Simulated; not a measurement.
# SiGeO+ (doublet): one geometry, many settings, part 2 of 2

Gaussian basis; the settings change from run to run.

## (8) CCSD on UHF/6-31G

in.yaml reads:

```yaml
crystal:
  periodic: [false, false, false]
  atoms:
    - {symbol: O, position_ang: [0.000000, -1.021029, -0.856742]}
    - {symbol: Ge, position_ang: [0.000000, 0.072866, 0.811694]}
    - {symbol: Si, position_ang: [0.000000, 0.393187, -1.611297]}
basis:
  gaussian: {orbitals: 6-31G}
total_charge: 1
magnetization: {spin_polarized: true, initial_magnetization: 1}
hamiltonian: {pseudopotentials: {relativity: none}}
correlation: {method: ccsd, electrons: outside_noble_gas}
```

Run with:

```bash
$ dft run in.yaml --threads 1 --pin off --events-out ev --progress --plain --max-ram 2393MiB
```

Log:

```text
Functional definition: HF
  name "HF"
  cite "Fock, Z. Phys. 61, 126 (1930) doi:10.1007/BF01340294"
  parent pbe
  exchange = exact_x
  correlation = 0
465 factors; integrals over basis functions are off by at most 3.4e-4 eV
mean field evaluation 1: about -66342.0760 eV, gradient 5.2e1 eV
mean field evaluation 2: about -66342.1148 eV, gradient 5.2e1 eV
mean field evaluation 4: about -66353.6996 eV, gradient 4.3e0 eV
mean field evaluation 8: about -66353.9181 eV, gradient 3.7e-1 eV
mean field evaluation 16: about -66353.9242 eV, gradient 3.0e-6 eV
mean field evaluation 32: about -66350.0909 eV, gradient 1.2e-2 eV
mean field evaluation 64: about -66353.8710 eV, gradient 1.5e0 eV
mean field evaluation 96: about -66350.2518 eV, gradient 7.3e0 eV
mean field evaluation 128: about -66349.9924 eV, gradient 1.3e0 eV
mean field evaluation 160: about -66352.7357 eV, gradient 2.8e-2 eV
mean field evaluation 192: about -66350.9888 eV, gradient 6.2e-2 eV
mean field evaluation 224: about -66350.3031 eV, gradient 1.6e0 eV
mean field evaluation 256: about -66344.7357 eV, gradient 2.4e1 eV
mean field evaluation 288: about -66349.9709 eV, gradient 5.5e-1 eV
mean field evaluation 320: about -66350.2678 eV, gradient 9.0e0 eV
mean field evaluation 352: about -66348.6082 eV, gradient 1.2e-1 eV
mean field evaluation 384: about -66347.8852 eV, gradient 4.0e-1 eV
mean field evaluation 416: about -66347.8791 eV, gradient 3.0e-1 eV
mean field evaluation 448: about -66347.1332 eV, gradient 7.7e-1 eV
mean field evaluation 480: about -66346.5928 eV, gradient 2.1e0 eV
mean field evaluation 512: about -66345.6594 eV, gradient 3.4e-1 eV
mean field evaluation 544: about -66346.3100 eV, gradient 8.8e-2 eV
mean field evaluation 576: about -66345.3382 eV, gradient 4.0e-3 eV
mean field evaluation 608: about -66350.9887 eV, gradient 9.5e-4 eV
mean field -66353.92415813 eV, -2438.4617365060 hartree, gradient 3.0e-6 eV, S^2 0.798516; 10 other end points of the search recorded, 0 dependent functions left out
determinant -66353.92415813 eV, -2438.4617365060 hartree, with singles and doubles -66360.07098062 eV, -2438.6876280662 hartree
determinant -66352.73574384 eV, -2438.4180630864 hartree, with singles and doubles -66358.88393544 eV, -2438.6440049605 hartree
determinant -66350.98867577 eV, -2438.3538595190 hartree, with singles and doubles -66357.23960449 eV, -2438.5835769127 hartree
determinant -66350.46883689 eV, -2438.3347557925 hartree, with singles and doubles -66355.74728859 eV, -2438.5287353148 hartree
determinant -66350.09092035 eV, -2438.3208676160 hartree, with singles and doubles -66354.82858112 eV, -2438.4949734378 hartree
20 core orbitals not correlated: weight in the atoms' cores, before any rotation towards them, 0.996 or more for the frozen orbitals, at most 0.005 for the correlated occupied ones
reference -66353.92415813 eV, -2438.4617365060 hartree; 7, 6 occupied and 24, 25 virtual orbitals, 465 factors
second order -5.90608905 eV of doubles, -0.00000000 eV of singles
cycle   1  -6.14747025 eV  change   -6.5e-4 eV  update   1.7e-3
cycle   2  -6.14788158 eV  change   -4.1e-4 eV  update   1.2e-3
cycle   3  -6.14767995 eV  change    2.0e-4 eV  update   7.4e-4
cycle   4  -6.14820569 eV  change   -5.3e-4 eV  update   2.2e-4
cycle   5  -6.14836525 eV  change   -1.6e-4 eV  update   1.0e-4
cycle   6  -6.14842519 eV  change   -6.0e-5 eV  update   5.7e-5
cycle   7  -6.14841567 eV  change    9.5e-6 eV  update   2.9e-5
cycle   8  -6.14835864 eV  change    5.7e-5 eV  update   1.0e-5
cycle   9  -6.14835789 eV  change    7.4e-7 eV  update   3.8e-6
Total energy: -66360.07251602 eV, -2438.6876844910 hartree
```

Run time: 8.5 s. Hardware: 1 thread of Arm Neoverse V1, shared host.

From the report: ⟨S²⟩ of the determinant 0.799 (pure doublet: 0.75); correlation -6.1484 eV; T1 0.033; largest double amplitude 0.06.

## (9) HF (ROHF)/cc-pVDZ

in.yaml reads:

```yaml
crystal:
  periodic: [false, false, false]
  atoms:
    - {symbol: O, position_ang: [0.000000, -1.021029, -0.856742]}
    - {symbol: Ge, position_ang: [0.000000, 0.072866, 0.811694]}
    - {symbol: Si, position_ang: [0.000000, 0.393187, -1.611297]}
basis:
  gaussian: {orbitals: cc-pVDZ}
total_charge: 1
magnetization: {spin_polarized: false, initial_magnetization: 1}
hamiltonian: {xc: hf}
accuracy: high
output: {forces: true, orbitals: {seedname: orbitals}}
```

The command is unchanged.

Log:

```text
Functional definition: HF
  name "HF"
  cite "Fock, Z. Phys. 61, 126 (1930) doi:10.1007/BF01340294"
  parent pbe
  exchange = exact_x
  correlation = 0
1211 factors; integrals over basis functions are off by at most 4.4e-9 eV
mean field evaluation 1: about -66352.9245 eV, gradient 7.3e1 eV
mean field evaluation 2: about -66352.9388 eV, gradient 7.3e1 eV
mean field evaluation 4: about -66364.1828 eV, gradient 1.2e1 eV
mean field evaluation 8: about -66364.6240 eV, gradient 5.0e-1 eV
mean field evaluation 16: about -66364.6299 eV, gradient 2.8e-6 eV
mean field evaluation 32: about -66363.5229 eV, gradient 8.1e-1 eV
mean field evaluation 64: about -66364.5804 eV, gradient 1.6e0 eV
mean field -66364.62993998 eV, -2438.8551667324 hartree, gradient 4.2e-8 eV, S^2 0.750000; 2 other end points of the search recorded, 0 dependent functions left out
the calculation of the forces begins
reference -66364.62993998 eV, -2438.8551667324 hartree; 27, 26 occupied and 32, 33 virtual orbitals, 1211 factors
Total energy: -66364.62993998 eV, -2438.8551667324 hartree
Atom 0 at     0.000000    -1.021029    -0.856742 Å, force     0.000000     1.452980     1.662174 eV/Å
Atom 1 at     0.000000     0.072866     0.811694 Å, force     0.000000    -1.524457     0.770224 eV/Å
Atom 2 at     0.000000     0.393187    -1.611297 Å, force    -0.000000     0.071477    -2.432398 eV/Å
Dipole moment:     0.000000     0.522509    -0.123885 e Å
```

Run time: 5 s. Hardware: 1 thread of Arm Neoverse V1, shared host.

## (10) BCCD(T) on ROHF/STO-3G

in.yaml: that of step 9 with these lines changed.

```diff
@@ -7,7 +7,6 @@
 basis:
-  gaussian: {orbitals: cc-pVDZ}
+  gaussian: {orbitals: STO-3G}
 total_charge: 1
 magnetization: {spin_polarized: false, initial_magnetization: 1}
-hamiltonian: {xc: hf}
+correlation: {method: bccd_t, electrons: valence, diis_vectors: 1}
 accuracy: high
-output: {forces: true, orbitals: {seedname: orbitals}}
```

The command is unchanged.

Log:

```text
Functional definition: HF
  name "HF"
  cite "Fock, Z. Phys. 61, 126 (1930) doi:10.1007/BF01340294"
  parent pbe
  exchange = exact_x
  correlation = 0
504 factors; integrals over basis functions are off by at most 1.7e-8 eV
mean field evaluation 1: about -65597.3253 eV, gradient 4.2e1 eV
mean field evaluation 2: about -65597.3991 eV, gradient 4.2e1 eV
mean field evaluation 4: about -65606.0310 eV, gradient 2.5e0 eV
mean field evaluation 8: about -65606.1838 eV, gradient 6.2e-2 eV
mean field evaluation 16: about -65606.1772 eV, gradient 1.7e-8 eV
mean field evaluation 32: about -65603.3567 eV, gradient 3.8e-7 eV
mean field evaluation 64: about -65603.3543 eV, gradient 8.1e-1 eV
mean field evaluation 96: about -65602.7947 eV, gradient 3.2e-1 eV
mean field evaluation 128: about -65599.6798 eV, gradient 7.8e-1 eV
mean field evaluation 160: about -65601.7325 eV, gradient 1.1e1 eV
mean field evaluation 192: about -65603.3567 eV, gradient 1.4e-3 eV
mean field evaluation 224: about -65605.0097 eV, gradient 3.7e-2 eV
mean field evaluation 256: about -65606.0924 eV, gradient 2.2e0 eV
mean field evaluation 288: about -65599.6492 eV, gradient 9.6e-1 eV
mean field evaluation 320: about -65600.8112 eV, gradient 7.1e-4 eV
mean field -65606.17715758 eV, -2410.9825410769 hartree, gradient 1.7e-8 eV, S^2 0.750000; 9 other end points of the search recorded, 0 dependent functions left out
mean field evaluation 352: about -65606.2587 eV, gradient 4.6e-1 eV
mean field evaluation 384: about -65604.9062 eV, gradient 3.9e0 eV
mean field evaluation 416: about -65606.2542 eV, gradient 5.9e-1 eV
determinant -65606.17715758 eV, -2410.9825410769 hartree, with singles and doubles -65610.48890833 eV, -2411.1409949945 hartree
determinant -65605.00347973 eV, -2410.9394092114 hartree, with singles and doubles -65609.22314526 eV, -2411.0944790595 hartree
determinant -65603.35668312 eV, -2410.8788905525 hartree, with singles and doubles -65606.41372599 eV, -2410.9912348058 hartree
determinant -65602.79287651 eV, -2410.8581710417 hartree, with singles and doubles -65607.24972137 eV, -2411.0219570692 hartree
determinant -65602.74202434 eV, -2410.8563022589 hartree, with singles and doubles -65607.11941975 eV, -2411.0171685732 hartree
determinant -65602.69464488 eV, -2410.8545610958 hartree, with singles and doubles -65607.20237753 eV, -2411.0202172154 hartree
15 core orbitals not correlated: weight in the atoms' cores, before any rotation towards them, 1.000 or more for the frozen orbitals, at most 0.000 for the correlated occupied ones
reference -65606.17715758 eV, -2410.9825410769 hartree; 12, 11 occupied and 5, 6 virtual orbitals, 504 factors
second order -4.01387812 eV of doubles, -0.03112056 eV of singles
cycle   1  -4.22403651 eV  change    8.8e-2 eV  update   5.0e-2
cycle   2  -4.20729049 eV  change    1.7e-2 eV  update   2.0e-2
cycle   3  -4.22218356 eV  change   -1.5e-2 eV  update   4.7e-3
cycle   4  -4.21540682 eV  change    6.8e-3 eV  update   2.6e-3
cycle   5  -4.21861557 eV  change   -3.2e-3 eV  update   2.1e-3
cycle   6  -4.21589994 eV  change    2.7e-3 eV  update   1.6e-3
cycle   7  -4.21823829 eV  change   -2.3e-3 eV  update   1.3e-3
cycle   8  -4.21684582 eV  change    1.4e-3 eV  update   1.0e-3
cycle   9  -4.21801720 eV  change   -1.2e-3 eV  update   8.3e-4
cycle  10  -4.21708846 eV  change    9.3e-4 eV  update   6.4e-4
cycle  11  -4.21801353 eV  change   -9.3e-4 eV  update   5.3e-4
cycle  12  -4.21745537 eV  change    5.6e-4 eV  update   4.1e-4
cycle  13  -4.21794404 eV  change   -4.9e-4 eV  update   3.4e-4
cycle  14  -4.21757694 eV  change    3.7e-4 eV  update   2.7e-4
cycle  15  -4.21796407 eV  change   -3.9e-4 eV  update   2.2e-4
cycle  16  -4.21772596 eV  change    2.4e-4 eV  update   1.7e-4
cycle  17  -4.21793267 eV  change   -2.1e-4 eV  update   1.5e-4
cycle  18  -4.21778300 eV  change    1.5e-4 eV  update   1.1e-4
cycle  19  -4.21794773 eV  change   -1.6e-4 eV  update   9.5e-5
cycle  20  -4.21784368 eV  change    1.0e-4 eV  update   7.4e-5
cycle  21  -4.21793190 eV  change   -8.8e-5 eV  update   6.2e-5
cycle  22  -4.21787025 eV  change    6.2e-5 eV  update   4.9e-5
cycle  23  -4.21794118 eV  change   -7.1e-5 eV  update   4.1e-5
cycle  24  -4.21789499 eV  change    4.6e-5 eV  update   3.2e-5
cycle  25  -4.21793309 eV  change   -3.8e-5 eV  update   2.7e-5
cycle  26  -4.21790752 eV  change    2.6e-5 eV  update   2.1e-5
cycle  27  -4.21793817 eV  change   -3.1e-5 eV  update   1.8e-5
cycle  28  -4.21791781 eV  change    2.0e-5 eV  update   1.4e-5
cycle  29  -4.21793413 eV  change   -1.6e-5 eV  update   1.1e-5
cycle  30  -4.21792337 eV  change    1.1e-5 eV  update   9.1e-6
cycle  31  -4.21793678 eV  change   -1.3e-5 eV  update   7.6e-6
cycle  32  -4.21792763 eV  change    9.2e-6 eV  update   5.9e-6
cycle  33  -4.21793461 eV  change   -7.0e-6 eV  update   5.0e-6
cycle  34  -4.21793011 eV  change    4.5e-6 eV  update   3.9e-6
cycle  35  -4.21793591 eV  change   -5.8e-6 eV  update   3.3e-6
cycle  36  -4.21793193 eV  change    4.0e-6 eV  update   2.5e-6
cycle  37  -4.21793491 eV  change   -3.0e-6 eV  update   2.1e-6
cycle  38  -4.21793318 eV  change    1.7e-6 eV  update   1.7e-6
cycle  39  -4.21793550 eV  change   -2.3e-6 eV  update   1.4e-6
cycle  40  -4.21793385 eV  change    1.6e-6 eV  update   1.1e-6
cycle  41  -4.21793512 eV  change   -1.3e-6 eV  update   9.1e-7
cycle  42  -4.21793425 eV  change    8.7e-7 eV  update   7.2e-7
cycle  43  -4.21793547 eV  change   -1.2e-6 eV  update   6.0e-7
cycle  44  -4.21793458 eV  change    8.9e-7 eV  update   4.6e-7
cycle  45  -4.21793509 eV  change   -5.1e-7 eV  update   4.0e-7
cycle  46  -4.21793486 eV  change    2.3e-7 eV  update   3.2e-7
cycle  47  -4.21793538 eV  change   -5.1e-7 eV  update   2.5e-7
cycle  48  -4.21793497 eV  change    4.1e-7 eV  update   2.0e-7
cycle  49  -4.21793517 eV  change   -2.0e-7 eV  update   1.7e-7
cycle  50  -4.21793513 eV  change    3.8e-8 eV  update   1.4e-7
cycle  51  -4.21793536 eV  change   -2.3e-7 eV  update   1.1e-7
cycle  52  -4.21793517 eV  change    1.9e-7 eV  update   9.3e-8
cycle  53  -4.21793448 eV  change    6.9e-7 eV  update   1.6e-7
cycle  54  -4.21793463 eV  change   -1.5e-7 eV  update   7.8e-8
cycle  55  -4.21793446 eV  change    1.7e-7 eV  update   4.8e-8
cycle  56  -4.21793453 eV  change   -6.7e-8 eV  update   4.0e-8
cycle  57  -4.21793450 eV  change    2.8e-8 eV  update   2.7e-8
cycle  58  -4.21793454 eV  change   -3.8e-8 eV  update   2.2e-8
cycle  59  -4.21793450 eV  change    3.4e-8 eV  update   1.6e-8
cycle  60  -4.21793452 eV  change   -1.9e-8 eV  update   1.4e-8
cycle  61  -4.21793451 eV  change    7.7e-9 eV  update   1.0e-8
cycle  62  -4.21793453 eV  change   -1.7e-8 eV  update   8.6e-9
cycle  63  -4.21793452 eV  change    1.4e-8 eV  update   6.3e-9
cycle  64  -4.21793452 eV  change   -7.0e-9 eV  update   5.3e-9
cycle  65  -4.21793452 eV  change    2.7e-9 eV  update   4.1e-9
cycle  66  -4.21793453 eV  change   -6.6e-9 eV  update   3.3e-9
cycle  67  -4.21793452 eV  change    5.4e-9 eV  update   2.4e-9
cycle  68  -4.21793453 eV  change   -2.6e-9 eV  update   2.0e-9
perturbative correction -0.49564437 eV, -0.0182145946 hartree
Total energy: -65610.89073647 eV, -2411.1557619063 hartree
```

Run time: 5 s. Hardware: 1 thread of Arm Neoverse V1, shared host.

From the report: correlation -4.7136 eV; largest double amplitude 0.07.

## (11) The runs in one table

Where basis and cores are those of an earlier UCCSDT(Q)/cc-pVDZ run (-66374.3638 eV), and the records show the same count of frozen orbitals and kind of state, the miss against it is given; a blank cell means that this couldn't be shown. † marks a result that the program doubts.

```csv
level,correlated,functions,energy (eV),from UCCSDT(Q) (meV),time
BCCD on ROHF/STO-3G †,outside noble gas,32,-65610.3691,,3.2 s
CCSD(T) on ROHF/cc-pVDZ,outside noble gas,59,-66374.2855,78.3,1.9 s
"NEVPT2(3,3)/cc-pVDZ",outside noble gas,59,-66373.3666,997.2,5.5 s
HF (UHF)/cc-pVDZ,,59,-66364.8076,9556.3,4.4 s
BCCD(T)/6-31G (on B3LYP orbitals),valence,51,-66364.2079,,5.5 s
BCCD/6-31G* (on B3LYP orbitals),outside noble gas,69,-66366.1197,,15 s
CCSD on UHF/6-31G,outside noble gas,51,-66360.0725,,8.5 s
HF (ROHF)/cc-pVDZ,,59,-66364.6299,9733.9,5 s
BCCD(T) on ROHF/STO-3G,valence,32,-65610.8907,,5 s
```

## (12) What came out

The summary covers parts 1 to 2.

| quantity | value |
| --- | --- |
| runs | 9 |
| quickest | CCSD(T) on ROHF/cc-pVDZ, 1.9 s |
| slowest | BCCD/6-31G* (on B3LYP orbitals), 15 s |

Total energies in different bases, with other cores or another treatment of relativity can't be set against each other. «valence» and «outside noble gas» are the program's key words; the logs give how many orbitals each freezes, and for Ga to Kr the 3d shell needn't follow the word's plain sense. BCCD/6-31G* (on B3LYP orbitals) took 8 times as long as CCSD(T) on ROHF/cc-pVDZ; the jobs differ in more than the method. Among the correlated runs with a miss given, it spans +78 to +997 meV. Hartree-Fock, CASSCF and CASCI lack dynamic correlation by design.
